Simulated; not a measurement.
# C₃H₉B: a spread of methods and bases

How do the results and run time of C₃H₉B respond when the settings are drawn wide?

The runs use an electronic-structure code, Gaussian basis; the settings change from run to run.

### 1 The geometry

The geometry comes from an earlier relaxation with PBE0-D4 in a triple-zeta def2 set; it is a stationary point, not always the lowest conformer.

SMILES `CB(C)C`, 13 atoms, charge 0, spin multiplicity 1.

Atoms are counted from 1 here; the program's logs count them from 0.

Bond lengths: C1–B2 1.569 Å, C1–H5 1.092 Å, C1–H6 1.094 Å, C1–H7 1.101 Å, B2–C3 1.568 Å, B2–C4 1.568 Å, C3–H8 1.093 Å, C3–H9 1.093 Å, C3–H10 1.101 Å, C4–H11 1.093 Å, C4–H12 1.101 Å, C4–H13 1.093 Å. Angles: B2–C1–H5 115.0°, B2–C1–H6 113.3°, B2–C1–H7 106.5°, H5–C1–H6 109.4°, H5–C1–H7 106.7°, H6–C1–H7 105.3°, C1–B2–C3 119.6°, C1–B2–C4 120.6°, C3–B2–C4 119.8°, B2–C3–H8 114.1°, B2–C3–H9 114.6°, B2–C3–H10 105.8°, H8–C3–H9 109.6°, H8–C3–H10 105.7°, H9–C3–H10 106.2°, B2–C4–H11 114.2°, B2–C4–H12 106.3°, B2–C4–H13 114.2° and more.

As a file:

```
C    -0.8025    1.2249   -0.5582
B     0.0187   -0.0003   -0.0240
C     1.0256    0.2004    1.1611
C    -0.1944   -1.4303   -0.6318
H    -1.1856    1.1153   -1.5750
H    -0.2666    2.1746   -0.4724
H    -1.6789    1.3246    0.1001
H     1.1578   -0.6845    1.7894
H     0.8200    1.0696    1.7908
H     2.0059    0.3847    0.6945
H    -0.4559   -1.4318   -1.6928
H    -1.0603   -1.8625   -0.1070
H     0.6365   -2.1193   -0.4598
```

### 2 CAM-B3LYP/cc-pVTZ-DK

Options: D4 dispersion.

in.yaml reads:

```yaml
crystal:
  periodic: [false, false, false]
  atoms:
    - {symbol: C, position_ang: [-0.802529, 1.224876, -0.558168]}
    - {symbol: B, position_ang: [0.018689, -0.000335, -0.024033]}
    - {symbol: C, position_ang: [1.025643, 0.200395, 1.161073]}
    - {symbol: C, position_ang: [-0.194363, -1.430327, -0.631819]}
    - {symbol: H, position_ang: [-1.185602, 1.115261, -1.575030]}
    - {symbol: H, position_ang: [-0.266645, 2.174570, -0.472351]}
    - {symbol: H, position_ang: [-1.678863, 1.324588, 0.100093]}
    - {symbol: H, position_ang: [1.157828, -0.684473, 1.789433]}
    - {symbol: H, position_ang: [0.820020, 1.069624, 1.790776]}
    - {symbol: H, position_ang: [2.005876, 0.384682, 0.694457]}
    - {symbol: H, position_ang: [-0.455869, -1.431750, -1.692838]}
    - {symbol: H, position_ang: [-1.060263, -1.862454, -0.106959]}
    - {symbol: H, position_ang: [0.636477, -2.119259, -0.459834]}
basis:
  gaussian: {orbitals: cc-pVTZ-DK}
hamiltonian: {xc: {name: CAM-B3LYP}, dispersion: d4}
```

Launch:

```console
$ dft run in.yaml --threads 4 --pin off --events-out ev --progress --plain --max-ram 10444MiB
```

Standard output:

```text
Functional definition: CAM-B3LYP
  name "CAM-B3LYP"
  cite "Yanai, Tew & Handy, Chem. Phys. Lett. 393, 51 (2004) doi:10.1016/j.cplett.2004.06.011"
  cite "Iikura, Tsuneda, Yanai & Hirao, J. Chem. Phys. 115, 3540 (2001) doi:10.1063/1.1383587"
  cite "Becke, Phys. Rev. A 38, 3098 (1988) doi:10.1103/PhysRevA.38.3098"
  cite "Lee, Yang & Parr, Phys. Rev. B 37, 785 (1988) doi:10.1103/PhysRevB.37.785"
  cite "Vosko, Wilk & Nusair, Can. J. Phys. 58, 1200 (1980) doi:10.1139/p80-159"
  parameter alpha = 0.19
  parameter beta = 0.46
  parameter omega = 0.33/bohr
  parameter ac = 0.81
  # Exact exchange under (alpha + beta erf(omega r))/r, Becke's under what is left of 1/r.
  exchange = (1 - alpha - beta)*b88_x + beta*b88_x_sr(omega) + alpha*exact_x + beta*exact_x_lr(omega)
  correlation = (1 - ac)*vwn5_c + ac*lyp_c
1248 factors; their error is unknown
357 factors; integrals over basis functions are off by at most 9.0e-6 eV
mean field evaluation 1: about -3925.8528 eV, gradient 6.5e1 eV
mean field evaluation 2: about -3928.1067 eV, gradient 5.5e1 eV
mean field evaluation 4: about -3935.1674 eV, gradient 1.1e0 eV
mean field evaluation 8: about -3935.1495 eV, gradient 4.0e-1 eV
mean field evaluation 16: about -3935.1497 eV, gradient 1.8e-5 eV
mean field -3935.14966949 eV, -144.6140830136 hartree, gradient 1.8e-5 eV, S^2 0.000000; 0 other end points of the search recorded, 0 dependent functions left out
reference -3935.14980656 eV, -144.6140880509 hartree; 16, 16 occupied and 230, 230 virtual orbitals, 1248 factors
Total energy: -3935.31739148 eV, -144.6202466828 hartree
Relativity: scalar
```

Run time: 1.9 s. Hardware: 4 threads of Arm Neoverse V2, shared host; peak memory 0.49 GiB.

### 3 PBE0/6-31G*

Set apart from the defaults: a grid of angular degree 47, D4 dispersion, high accuracy.

in.yaml, as its differences from that of step 2:

```diff
@@ -17,3 +17,4 @@
 basis:
-  gaussian: {orbitals: cc-pVTZ-DK}
-hamiltonian: {xc: {name: CAM-B3LYP}, dispersion: d4}
+  gaussian: {orbitals: "6-31G*", final_grid: {core_spheres: 20, valence_spheres: 16, degree: 47}}
+hamiltonian: {xc: {name: PBE0}, dispersion: d4}
+accuracy: high
```

Launched as before.

Standard output:

```text
Functional definition: PBE0
  name "PBE0"
  cite "Adamo & Barone, J. Chem. Phys. 110, 6158 (1999) doi:10.1063/1.478522"
  cite "Perdew, Burke & Ernzerhof, Phys. Rev. Lett. 77, 3865 (1996) doi:10.1103/PhysRevLett.77.3865"
  parent pbe
  parameter a = 0.25
  parameter kappa = 0.804
  parameter beta = 0.06672455060314922
  exchange = (1 - a)*pbe_x(kappa = kappa, mu = beta*pi^2/3) + a*exact_x
  correlation = pbe_c(beta = beta)
1939 factors; integrals over basis functions are off by at most 3.3e-9 eV
mean field evaluation 1: about -3921.6511 eV, gradient 5.8e1 eV
mean field evaluation 2: about -3921.3390 eV, gradient 5.7e1 eV
mean field evaluation 4: about -3929.5520 eV, gradient 9.0e-1 eV
mean field evaluation 8: about -3929.5422 eV, gradient 3.5e-3 eV
mean field evaluation 16: about -3929.5422 eV, gradient 2.4e-7 eV
mean field -3929.54222603 eV, -144.4080132671 hartree, gradient 5.1e-9 eV, S^2 0.000000; 0 other end points of the search recorded, 0 dependent functions left out
reference -3929.54222795 eV, -144.4080133379 hartree; 16, 16 occupied and 62, 62 virtual orbitals, 1939 factors
Total energy: -3929.71052556 eV, -144.4141981607 hartree
```

Run time: 1.3 s. Hardware: 4 threads of Arm Neoverse V2, shared host.

### 4 PBE0-DH/def2-mTZVP

This run has atoms shaken by 0.08 Å, a point charge of 2.00 e beside it.

in.yaml reads:

```yaml
crystal:
  periodic: [false, false, false]
  atoms:
    - {symbol: C, position_ang: [-0.822851, 1.135126, -0.684648]}
    - {symbol: B, position_ang: [0.119712, -0.167863, -0.032461]}
    - {symbol: C, position_ang: [1.072693, 0.199121, 1.172594]}
    - {symbol: C, position_ang: [-0.189473, -1.430038, -0.611537]}
    - {symbol: H, position_ang: [-1.218261, 1.174286, -1.545863]}
    - {symbol: H, position_ang: [-0.394020, 2.276643, -0.482072]}
    - {symbol: H, position_ang: [-1.613998, 1.319402, 0.143603]}
    - {symbol: H, position_ang: [1.195280, -0.739400, 1.778928]}
    - {symbol: H, position_ang: [0.879263, 1.137621, 1.832695]}
    - {symbol: H, position_ang: [1.964661, 0.413011, 0.663163]}
    - {symbol: H, position_ang: [-0.283465, -1.423813, -1.671305]}
    - {symbol: H, position_ang: [-1.138478, -1.868199, -0.162318]}
    - {symbol: H, position_ang: [0.650249, -2.090283, -0.350190]}
basis:
  gaussian: {orbitals: def2-mTZVP, point_charges: [{charge: 2.00, position_ang: [4.509, 0.641, 0.205]}]}
hamiltonian: {xc: {name: PBE0-DH}}
output: {forces: true}
```

Same command.

Standard output (excerpt; [...] marks lines left out):

```text
Functional definition: PBE0-DH
  name "PBE0-DH"
  cite "Brémond & Adamo, J. Chem. Phys. 135, 024106 (2011) doi:10.1063/1.3604569"
  cite "Perdew, Burke & Ernzerhof, Phys. Rev. Lett. 77, 3865 (1996) doi:10.1103/PhysRevLett.77.3865"
[...]
1028 factors; integrals over basis functions are off by at most 1.1e-3 eV
[...]
mean field -3927.21030481 eV, -144.3223167431 hartree, gradient 3.2e-6 eV, S^2 0.000000; 0 other end points of the search recorded, 0 dependent functions left out
4 core orbitals not correlated: weight in the atoms' cores, before any rotation towards them, 1.000 or more for the frozen orbitals, at most 0.000 for the correlated occupied ones
reference -3927.21032649 eV, -144.3223175396 hartree; 12, 12 occupied and 87, 87 virtual orbitals, 1028 factors
second order -16.90810383 eV of doubles, -0.00000000 eV of singles
[...]
Atom 3 at    -0.189473    -1.430038    -0.611537 Å, force     0.235361    -4.387414     0.396522 eV/Å
Atom 4 at    -1.218261     1.174286    -1.545863 Å, force    -3.005804    -0.479688    -6.481884 eV/Å
Atom 5 at    -0.394020     2.276643    -0.482072 Å, force    -0.313546    -2.839014    -0.796016 eV/Å
Atom 6 at    -1.613998     1.319402     0.143603 Å, force     0.656190    -0.932645    -1.359839 eV/Å
Atom 7 at     1.195280    -0.739400     1.778928 Å, force     0.274515     1.108290    -0.162099 eV/Å
Atom 8 at     0.879263     1.137621     1.832695 Å, force     0.052710    -1.816479    -1.399136 eV/Å
Atom 9 at     1.964661     0.413011     0.663163 Å, force     3.908908     0.366349    -1.402698 eV/Å
Atom 10 at    -0.283465    -1.423813    -1.671305 Å, force    -0.396794     0.015657    -0.802248 eV/Å
Atom 11 at    -1.138478    -1.868199    -0.162318 Å, force     1.116861     0.460809    -0.540009 eV/Å
Atom 12 at     0.650249    -2.090283    -0.350190 Å, force    -0.478236    -0.787340    -0.175932 eV/Å
Dipole moment:    -0.946960    -0.297107     0.037924 e Å
```

Wall time 2.8 s (4 threads of Arm Neoverse V2, shared host).

Largest force 11.642 eV/Å, dipole 4.77 D.

### 5 CCSD(T)/def2-mTZVP

Options: multiplicity 3, restricted open-shell orbitals.

in.yaml reads:

```yaml
crystal:
  periodic: [false, false, false]
  atoms:
    - {symbol: C, position_ang: [-0.802529, 1.224876, -0.558168]}
    - {symbol: B, position_ang: [0.018689, -0.000335, -0.024033]}
    - {symbol: C, position_ang: [1.025643, 0.200395, 1.161073]}
    - {symbol: C, position_ang: [-0.194363, -1.430327, -0.631819]}
    - {symbol: H, position_ang: [-1.185602, 1.115261, -1.575030]}
    - {symbol: H, position_ang: [-0.266645, 2.174570, -0.472351]}
    - {symbol: H, position_ang: [-1.678863, 1.324588, 0.100093]}
    - {symbol: H, position_ang: [1.157828, -0.684473, 1.789433]}
    - {symbol: H, position_ang: [0.820020, 1.069624, 1.790776]}
    - {symbol: H, position_ang: [2.005876, 0.384682, 0.694457]}
    - {symbol: H, position_ang: [-0.455869, -1.431750, -1.692838]}
    - {symbol: H, position_ang: [-1.060263, -1.862454, -0.106959]}
    - {symbol: H, position_ang: [0.636477, -2.119259, -0.459834]}
basis:
  gaussian: {orbitals: def2-mTZVP}
magnetization: {spin_polarized: false, initial_magnetization: 2}
hamiltonian: {xc: {name: HF}}
correlation: {method: ccsd_t}
```

Launched as before.

Standard output (excerpt; [...] marks lines left out):

```text
Functional definition: HF
  name "HF"
  cite "Fock, Z. Phys. 61, 126 (1930) doi:10.1007/BF01340294"
  parent pbe
[...]
1028 factors; integrals over basis functions are off by at most 1.1e-3 eV
[...]
mean field -3900.40958286 eV, -143.3374083776 hartree, gradient 2.9e-6 eV, S^2 2.000000; 14 other end points of the search recorded, 0 dependent functions left out
[...]
determinant -3900.40958286 eV, -143.3374083776 hartree, with singles and doubles -3915.27997815 eV, -143.8838853248 hartree
determinant -3900.40425935 eV, -143.3372127422 hartree, with singles and doubles -3915.27425451 eV, -143.8836749849 hartree
determinant -3900.39735783 eV, -143.3369591160 hartree, with singles and doubles -3915.26966082 eV, -143.8835061701 hartree
determinant -3900.24341416 eV, -143.3313017904 hartree, with singles and doubles -3915.28405262 eV, -143.8840350590 hartree
[...]
determinant -3900.39735783 eV, -143.3369591160 hartree, with singles and doubles -3915.28037640 eV, -143.8838999603 hartree
determinant -3900.24341416 eV, -143.3313017904 hartree, with singles and doubles -3915.28511964 eV, -143.8840742712 hartree
determinant -3900.23987748 eV, -143.3311718198 hartree, with singles and doubles -3915.28094214 eV, -143.8839207510 hartree
determinant -3900.23226206 eV, -143.3308919584 hartree, with singles and doubles -3915.27342030 eV, -143.8836443283 hartree
4 core orbitals not correlated: weight in the atoms' cores, before any rotation towards them, 1.000 or more for the frozen orbitals, at most 0.000 for the correlated occupied ones
reference -3900.24341416 eV, -143.3313017904 hartree; 13, 11 occupied and 86, 88 virtual orbitals, 1028 factors
second order -13.50373870 eV of doubles, -0.11430690 eV of singles
cycle   1  -15.04170353 eV  change    2.0e-6 eV  update   7.2e-6
perturbative correction -0.52298699 eV, -0.0192194173 hartree
Total energy: -3915.80810467 eV, -143.9032936166 hartree
```

Run time: 1.8 min. Hardware: 4 threads of Arm Neoverse V2, shared host; peak memory 1.1 GiB.

T1 0.017.

(Part 1 of 2 ends here.)
